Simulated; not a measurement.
Runs of the program on TiVC2. Symmetry: R-3m, No. 166, trigonal system. The conventional cell has a = 2.997 Å, b = 2.997 Å, c = 14.735 Å, α = 90.00°, β = 90.00°, γ = 120.00°. V (site symmetry -3m) has 6 C at 2.10 Å as nearest neighbours. Ti (site symmetry -3m) has 6 C at 2.15 Å as nearest neighbours. Around C (site symmetry 3m) lie 3 V at 2.10 Å and 3 Ti at 2.15 Å. The cell comes from a database or a generator and needn't be the stable form of this composition.

```csv
task,level,cutoff (eV),points for each segment of the path,gap on the mesh (eV),pressure (GPa),moment (μB),V0 of scaled cells (Å³/atom),B0 (GPa)
band structure,r2SCAN,500,14,none,(a),0.00,-,-
equation of state,r2SCAN,500,-,-,-,-,9.47,291
band structure,LDA,420,14,none,-15.0,0.00,-,-
equation of state,PBEsol,420,-,-,-,-,9.26,(b)
phonons,PBEsol,420,-,none,-,0.00,-,-
```

Alike in all rows: potentials or basis built-in PAW; spin collinear, ferromagnetic start; cell as given; k mesh 10 × 10 × 10; smearing fermi-dirac 0.05 eV.

Estimate the missing entries.

(a) -2.6; (b) 298.

Caveats: the PAW data sets come from PBE, with cores solved anew for the run's functional, which leaves a small shift of forces and pressure; the magnetic or orbital state may not be the lowest (some runs); the cell was scaled at fixed shape and fractional positions, which overstates the stiffness of a crystal with free parameters, most of all of layers and chains (some runs).

A k mesh can miss the band edges.

A gap of «none» marks a metal or a gap under the smearing width.

Not every run made on this cell is shown here.

Time and hardware: 5 timed runs behind this took 14 s to 3.7 min of wall time each (median 80 s), on 1 to 2 threads of Arm Neoverse V2 or Intel Xeon at 2.3 GHz. Among them: LDA band structure, 14 s on 2 threads; r2SCAN band structure, 35 s on 2 threads; PBEsol equation of state, 80 s on one thread; r2SCAN equation of state, 3.7 min on 2 threads. Each time covers all that its run computed. The hosts were shared, and the program was a development build.
